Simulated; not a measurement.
# CrCuO4 (Cmcm): magnetic orders compared, part 2 of 3

Aim: compare the state of CrCuO4 (Cmcm) with parallel moments with one other state at the same geometry.

DFT PBE+U (U_eff = 4 eV on Cu 3d), scalar-relativistic, plane waves, PAW. The runs add the D3(BJ) dispersion term to the functional named.

### Step 3. Antiferromagnetic, in the cell as typed

The input, input.yaml:

```yaml
crystal:
  lattice:
    - [2.7245738818, -4.4721950425, 0.0]
    - [2.7245738818, 4.4721950425, 0.0]
    - [0.0, 0.0, 5.9228924135]
  atoms:
    - { symbol: Cr, position: [0.6309538352, 0.3690461648, 0.25] }
    - { symbol: Cr, position: [0.3690461648, 0.6309538352, 0.75] }
    - { symbol: Cu, position: [0.0, 0.0, 0.5], spin: 1.0 }
    - { symbol: Cu, position: [0.0, 0.0, 0.0], spin: -1.0 }
    - { symbol: O, position: [0.740605074, 0.78045689, 0.75] }
    - { symbol: O, position: [0.259394926, 0.21954311, 0.25] }
    - { symbol: O, position: [0.78045689, 0.740605074, 0.25] }
    - { symbol: O, position: [0.21954311, 0.259394926, 0.75] }
    - { symbol: O, position: [0.2662102083, 0.7337897917, 0.970206729] }
    - { symbol: O, position: [0.7337897917, 0.2662102083, 0.470206729] }
    - { symbol: O, position: [0.2662102083, 0.7337897917, 0.529793271] }
    - { symbol: O, position: [0.7337897917, 0.2662102083, 0.029793271] }
basis:
  ecutwfc: 420
  ecutrho_ratio: 4
kpoints:
  mp_grid: { grid: [4, 4, 4] }
hamiltonian:
  xc: pbe
  hubbard: { sites: [{ species: Cu, l: d, u_eff: 4.0 }] }
  dispersion: d3bj
scf:
  occupations: { method: gaussian, width: 0.05 }
  lower_state_search: "off"
output:
  forces: true
  stress: true
  eigenvalues: true
  populations: true
  hubbard: { sites: [{ species: Cu, l: d }] }
magnetization:
  spin_polarized: true
checkpoint:
  read: start.run
  write: ck
  compress: false
  write_wavefunctions: false
  write_every: 100000
```

start.run holds the state that an earlier run reached from these same starting moments.

On the command line:

```bash
$ dft run input.yaml --threads 8 --pin off --max-ram 22528MiB --backend cpu --events-out ev --progress --plain --runs-dir out
```

Log:

```text
Warning: RAYON_NUM_THREADS=8 ignored (pool sized by the plan → 8); use --threads N
Cr: projections on atomic orbitals take those of the free atom [Ne] 3s2 3p6 3d5 4s1, of charge +0.00 (hamiltonian.pseudopotentials.projection_atoms); the dataset's partial waves leave at most 7.0e-7 of an orbital's norm unspanned inside its sphere
Cu: projections on atomic orbitals take those of the free atom [Ne] 3s2 3p6 3d10 4s1, of charge +0.00 (hamiltonian.pseudopotentials.projection_atoms); the dataset's partial waves leave at most 2.0e-6 of an orbital's norm unspanned inside its sphere
O: projections on atomic orbitals take those of the free atom [He] 2s2 2p4, of charge +0.00 (hamiltonian.pseudopotentials.projection_atoms); the dataset's partial waves leave at most 1.9e-8 of an orbital's norm unspanned inside its sphere
Engine: dft, x86_64-unknown-linux-gnu
Pseudopotentials: kind: paw
Pseudopotential: Cr, paw, valence charge 14, recommended cutoff 420 eV (normal), Cr.paw
Pseudopotential: Cu, paw, valence charge 19, recommended cutoff 420 eV (normal), Cu.paw
Pseudopotential: O, paw, valence charge 6, recommended cutoff 420 eV (normal), O.paw
Functional definition: PBE
  parameter kappa = 0.804
  parameter beta = 0.06672455060314922
  exchange = pbe_x(kappa = kappa, mu = beta*pi^2/3)
  correlation = pbe_c(beta = beta)
Crystal: 12 atoms, lattice volume = 144.339 Å³
Basis set: ecut = 420 eV, 2813 PW (Γ), exchange–correlation on 72×72×80 points (8 copies of the dense FFT grid, shifted against one another)
Bands: 70, of which v1, the nominal top of the filled ones, is band 57 counted from 1 (56 counted from 0)
Symmetry: 4 space group operations
Space group: C2/m (ITA 12), of the structure as read, at distance tolerance 5.2e-5 Å
Magnetic group: BNS 63.463 (UNI 561), of the structure as read, at distance tolerance 5.2e-5 Å
k-points: 24 of 64
Non-local potential: Cr, projectors of the file, l = 0: 3, l = 1: 2, l = 2: 3, l = 3: 1
Non-local potential: Cu, projectors of the file, l = 0: 3, l = 1: 2, l = 2: 3, l = 3: 1
Non-local potential: O, projectors of the file, l = 0: 2, l = 1: 2, l = 2: 1
PAW form: soft (Blöchl's): semilocal exchange-correlation on the pseudo side does not see the compensation charge
PAW one-centre angular grid: Cr, 590 points (default); XC on 64 Gauss nodes
PAW one-centre angular grid: Cu, 590 points (default); XC on 64 Gauss nodes
PAW one-centre angular grid: O, 110 points (default); XC on 64 Gauss nodes
Initial density: read from a saved state, or passed on in memory by an earlier SCF of this step, an earlier step, the calling program or the single point that the run made first
Starting moments: Σ|m| = 2 μB on 2 of 12 sites; this step starts from the density that it was given
Initial wavefunctions: pseudopotential atomic-orbital guess
Functional: x = pbe(κ = 0.804, μ = 0.2195149727645171), c = pbe(β = 0.06672455060314922)
iter 1 solved again at ethr=1.93e-7 eV; its pass at ethr=3.10e-3 eV (dr2=2.20e-4 eV) is discarded
SCF iter   1: F=—  HF=-24542.292110 eV  |F-HF|=—  |Δ(HF+E_count)|=         —  Δρ=1.37e-5 (↑1.37e-5 ↓1.37e-5)  dr2=4.53e-7  dr2_m=3.71e-8  M=0.000 μB ∫|m|=1.874 μB  β_m=0.30  ethr=1.93e-7  ⟨swp⟩=3.0  Hψ=20756  notcnv=0
preconditioner: auto → Resta (q_TF=auto, 2.623 Å⁻¹)  ε∞=9.1  [insulator: Δε(μ)=1.167 eV  Ē_g=9.823 eV  σ=0.050 eV  W_gap=1.00  n_scr=44 (ndim 8)  ℏωp=28.0 eV  f_vac=0.116  D(μ)=0.00/eV (n_scr^D=0)  ε∞_Penn≈9.1]
spin=Collinear: Resta preconditioning applied to the charge; magnetization (m = ρ↑ − ρ↓) channel mixes plain (no charge-response kernel on spin).
SCF iter   2: F=—  HF=-24542.292099 eV  |F-HF|=—  |Δ(HF+E_count)|=   1.03e-5  Δρ=9.40e-6 (↑9.40e-6 ↓9.40e-6)  dr2=1.78e-7  dr2_m=2.74e-8  M=0.000 μB ∫|m|=1.874 μB  β_m=0.31  ethr=3.97e-10  ⟨swp⟩=2.2  Hψ=5345  notcnv=0
iter 3 did not close the SCF: its close was put off for a magnetic moment that had not settled (scf_convergence_deferred on its scf_iter line)
SCF iter   3: F=-24542.292099 eV  HF=-24542.292099 eV  |F-HF|=8.59e-8  |Δ(HF+E_count)|=   8.15e-8  Δρ=6.70e-6 (↑6.70e-6 ↓6.69e-6)  dr2=6.54e-8  dr2_m=1.67e-8  M=0.000 μB ∫|m|=1.874 μB  β_m=0.42  ethr=8.77e-11  ⟨swp⟩=4.9  Hψ=9851  notcnv=0
SCF iter   4: F=-24542.292099 eV  HF=-24542.292100 eV  |F-HF|=1.51e-9  |Δ(HF+E_count)|=   1.19e-7  Δρ=2.41e-6 (↑2.40e-6 ↓2.41e-6)  dr2=1.16e-8  dr2_m=2.00e-9  M=0.000 μB ∫|m|=1.874 μB  ethr=5.74e-11  ⟨swp⟩=2.0  Hψ=10943  notcnv=0
SCF 1 converged in 4 iterations: F = -24542.292099 eV  dr2 = 1.16e-8
SCF converged after 4 iterations
Magnetization: 0.0000 μB (57.0000 up, 57.0000 down)
Absolute magnetization: 1.8695 μB (∫|ρ↑−ρ↓|, with the PAW one-centre terms)
Spin contamination: 0.9741 ħ² per cell (⟨S²⟩ above its minimum at these occupations)
Per-site moments (μB) at R_I (Å): [(-7.594061383973953e-9, 0.6583398184562224), (-7.594061379538901e-9, 0.6583398184562221), (0.6478499195449485, 0.8174449636353108), (-0.6478504816798366, 0.8174449636353108), (9.353424202179577e-8, 0.7146698129256381), (9.353424204331699e-8, 0.7146698129256385), (9.353424186753531e-8, 0.7146698129256381), (9.353424196963085e-8, 0.7146698129256385), (-0.03334592961036889, 0.6583398184562226), (0.03334596316704479, 0.6583398184562224), (0.03334596316704476, 0.6583398184562221), (-0.0333459296103688, 0.6583398184562224)]
Free energy (F): -24542.292099 eV
Harris-Foulkes:  -24542.292100 eV  (|F-HF|=1.51e-9)
Internal energy: -24542.292099 eV  (E = F + TS)
E sigma→0 (E₀):  -24542.292099 eV
Fermi energy:    6.304070 eV
--- Per-component energies (eV) ---
  E_band       = -1906.379589
  E_kinetic    = 2658.855186
  E_local      = -18358.837013  (includes V_loc(G=0)·N_el)
  E_nonlocal   = 1316.092699
  E_hartree    = 7742.404995
  E_xc         = -1037.922542
  E_vxc        = -1325.748636  (∫ρ·V_xc dr)
  E_hubbard    = 1.275352  (on-site DFT+U / exact-exchange correction)
  E_vhub       = -34.607801  (the Hubbard potential's part of the band-sum identity)
  E_paw        = -6967.897358  (= ΣΔE_a)
  E_vpaw       = -1646.955436  (= ΣTr[D̂ρ^β])
  E_aug_tail   = 0.020678  (compensation charges beyond the density's cutoff)
  E_ewald      = -9893.989263
  E_disp       = -2.294833  (pairwise vdW)
  E_smearing   = -0.000000  (= −TS)
  E_closure    = -0.000000  (closes the sum)
  Σ components = -24542.292099   (vs F -24542.292099, Δ=0.00e0)
--- Forces (eV/Å), atoms counted from 1 ---
  atom   1  Cr     0.00000000    -0.04699015     0.00000074
  atom   2  Cr     0.00000000     0.04699015    -0.00000074
  atom   3  Cu     0.00000000     0.00000000     0.00000000
  atom   4  Cu     0.00000000     0.00000000     0.00000000
  atom   5  O      0.07630316     0.00277963     0.00000032
  atom   6  O     -0.07630316    -0.00277963    -0.00000032
  atom   7  O      0.07630316    -0.00277963    -0.00000032
  atom   8  O     -0.07630316     0.00277963     0.00000032
  atom   9  O      0.00000000    -0.01333369    -0.00120154
  atom  10  O      0.00000000     0.01333316    -0.00120104
  atom  11  O      0.00000000    -0.01333316     0.00120104
  atom  12  O      0.00000000     0.01333369     0.00120154
  max |Σ_I F_I| component: 1.39e-17 eV/Å
--- Stress (GPa, compression-positive) ---
       -0.050151       0.000000       0.000000
        0.000000       0.037507      -0.000003
        0.000000      -0.000003       0.219140
  P = ⅓ Tr σ = 0.0688 GPa (0.688 kbar)
--- Band table (eV; the first three rows and the last of 48) ---
  k-point 0 ↑: bands = ["-106.2494", "-105.3789", "-66.5871", "-66.5868", "-64.0585", "-64.0421", "-62.9503", "-62.9341", "-62.6934", "-62.3855", "-38.1211", "-38.1177", "-38.0130", "-38.0111", "-37.8906", "-37.8905", "-12.2374", "-11.5329", "-11.2224", "-11.1470", "-11.0867", "-10.9774", "-10.8647", "-10.5873", "-0.3106", "-0.0797", "0.1545", "0.9427", "1.0359", "1.2755", "1.3098", "1.3603", "1.3616", "1.5568", "1.7992", "2.0394", "2.0425", "2.0922", "2.3837", "2.5162", "2.6149", "2.7276", "2.7481", "3.1503", "3.4093", "3.4639", "3.5982", "3.6791", "3.8970", "4.1838", "4.2593", "4.2960", "4.3292", "4.7571", "5.0141", "5.0171", "5.5248", "6.9548", "7.6309", "8.3329", "8.5764", "8.6897", "9.6792", "9.9290", "9.9580", "9.9612", "10.0852", "10.4904", "11.4611", "15.5839"]
  k-point 1 ↑: bands = ["-106.2493", "-105.3788", "-66.5870", "-66.5868", "-64.0586", "-64.0421", "-62.9504", "-62.9341", "-62.6934", "-62.3855", "-38.1206", "-38.1182", "-38.0127", "-38.0114", "-37.8907", "-37.8905", "-12.1509", "-11.6628", "-11.2237", "-11.1463", "-11.0701", "-10.9866", "-10.8091", "-10.6179", "-0.1469", "-0.1349", "0.4203", "0.8681", "1.0431", "1.1548", "1.2444", "1.3286", "1.3344", "1.6812", "1.8082", "1.8132", "1.9113", "2.2503", "2.2910", "2.4017", "2.6346", "2.7023", "2.8285", "3.1040", "3.3661", "3.3812", "3.5905", "3.7634", "3.9470", "4.0891", "4.2413", "4.3209", "4.6265", "4.8216", "5.0078", "5.0493", "5.4151", "6.9258", "7.7658", "8.2663", "8.5228", "8.6324", "9.7190", "9.8599", "9.9271", "10.0335", "10.0609", "10.2649", "12.0213", "14.7485"]
  k-point 2 ↑: bands = ["-106.2491", "-105.3787", "-66.5869", "-66.5869", "-64.0586", "-64.0420", "-62.9504", "-62.9341", "-62.6934", "-62.3855", "-38.1195", "-38.1194", "-38.0121", "-38.0120", "-37.8907", "-37.8905", "-11.9312", "-11.9193", "-11.2249", "-11.1457", "-11.0479", "-11.0009", "-10.7327", "-10.6760", "-0.1854", "0.2559", "0.3466", "1.0170", "1.1152", "1.1868", "1.1935", "1.2926", "1.3687", "1.3783", "1.4579", "1.7225", "2.1580", "2.1887", "2.2549", "2.2931", "2.6173", "2.7356", "2.9638", "3.0228", "3.2604", "3.3277", "3.7052", "3.8433", "3.9677", "4.0440", "4.1639", "4.3661", "4.8466", "4.9580", "4.9916", "5.0944", "5.2189", "6.8874", "8.0478", "8.0660", "8.4626", "8.5935", "9.7752", "9.8757", "9.8805", "9.8861", "10.1187", "10.1248", "13.2537", "13.3020"]
  k-point 23 ↓: bands = ["-106.2491", "-105.3787", "-66.5871", "-66.5871", "-64.0586", "-64.0420", "-62.9504", "-62.9341", "-62.6934", "-62.3855", "-38.1195", "-38.1193", "-38.0121", "-38.0120", "-37.8907", "-37.8905", "-11.7950", "-11.7950", "-11.2260", "-11.1715", "-11.1454", "-11.1188", "-10.7504", "-10.6941", "-0.1690", "0.1123", "0.1826", "0.6514", "0.6939", "1.1904", "1.2696", "1.3210", "1.4484", "1.4804", "1.5771", "1.8252", "2.0586", "2.2273", "2.3872", "2.4624", "2.6414", "2.7186", "3.1353", "3.1710", "3.2796", "3.5497", "3.7257", "3.7448", "3.8796", "4.0752", "4.1485", "4.1783", "4.8984", "4.9889", "5.1016", "5.2462", "5.4526", "7.0933", "8.2591", "8.2924", "8.2943", "8.3433", "9.4780", "9.4838", "9.7648", "9.8980", "10.0394", "10.0424", "14.5021", "14.5860"]
Occupation matrices written to <dir>
--- Löwdin populations: 12 sites ---
  site symbol       q [e]    m [muB]
     0     Cr     12.6870    -0.0000
     1     Cr     12.6870    -0.0000
     2     Cu     17.7740     0.6016
     3     Cu     17.7740    -0.6016
     4      O      6.7052     0.0000
     5      O      6.7052     0.0000
     6      O      6.7052     0.0000
     7      O      6.7052     0.0000
     8      O      6.4284    -0.0485
     9      O      6.4284     0.0485
    10      O      6.4284     0.0485
    11      O      6.4284    -0.0485
  spilling = 0.004765 (of n_electrons = 114.000000)
--- Occupation matrices: 2 shells (run DFT+U table (all-electron-ortho-atomic); ε = 5.36e-3) ---
  Cu2 d_3D: site group C2h (2/m)
  Cu2 d_3D up     Tr n = 4.9496  λ = 0.981 0.984 0.994 0.995 0.996  [2× xz 0.50 Ag(0.50) | 3× xy 0.33 Ag(0.67)]
  Cu2 d_3D dn     Tr n = 4.3400  λ = 0.375 0.981 0.994 0.995 0.996  [xz 0.98 Bg(1.00) | x2-y2 0.55 Ag(1.00) | 3× xy 0.33 Ag(0.67)]
  Cu3 d_3D: site group C2h (2/m)
  Cu3 d_3D up     Tr n = 4.3400  λ = 0.375 0.981 0.994 0.995 0.996  [xz 0.98 Bg(1.00) | x2-y2 0.55 Ag(1.00) | 3× xy 0.33 Ag(0.67)]
  Cu3 d_3D dn     Tr n = 4.9496  λ = 0.981 0.984 0.994 0.995 0.996  [2× xz 0.50 Ag(0.50) | 3× xy 0.33 Ag(0.67)]
  Tr n, λ and their labels are of the run-group-symmetrised matrices; stabiliser: 8 of 16 elements of G0×{1,Θ} (closed), max defect 6.5e-7 at τ = 1.1e-3
```

Wall time 8 s (8 threads of Intel Xeon at 2.70GHz, shared host); peak memory 1.1 GiB.

In short: volume 12.028 Å³/atom, pressure 0.07 GPa, gap on the mesh 1.17 eV, moments in the atoms' spheres Cu 0.65, -0.65 μB.

In this order, neighbours among magnetic atoms: 0 of 2 parallel, 6 of 6 parallel (shell by shell, nearest first).

### Step 4. The orders side by side

```
                                  order  above the lowest (meV/atom)  largest moment (μB)  pressure (GPa)  gap on the mesh (eV)  order kept
                          ferromagnetic                          1.3                 0.66             0.0                  0.91         yes
antiferromagnetic, in the cell as typed                          0.0                 0.65             0.1                  1.17         yes
```

The first row is the run of the earlier session that started with parallel moments (-2045.1897 eV/atom).

The work goes on in this order: antiferromagnetic, in the cell as typed, the lowest.

(Continued in part 3 of 3.)
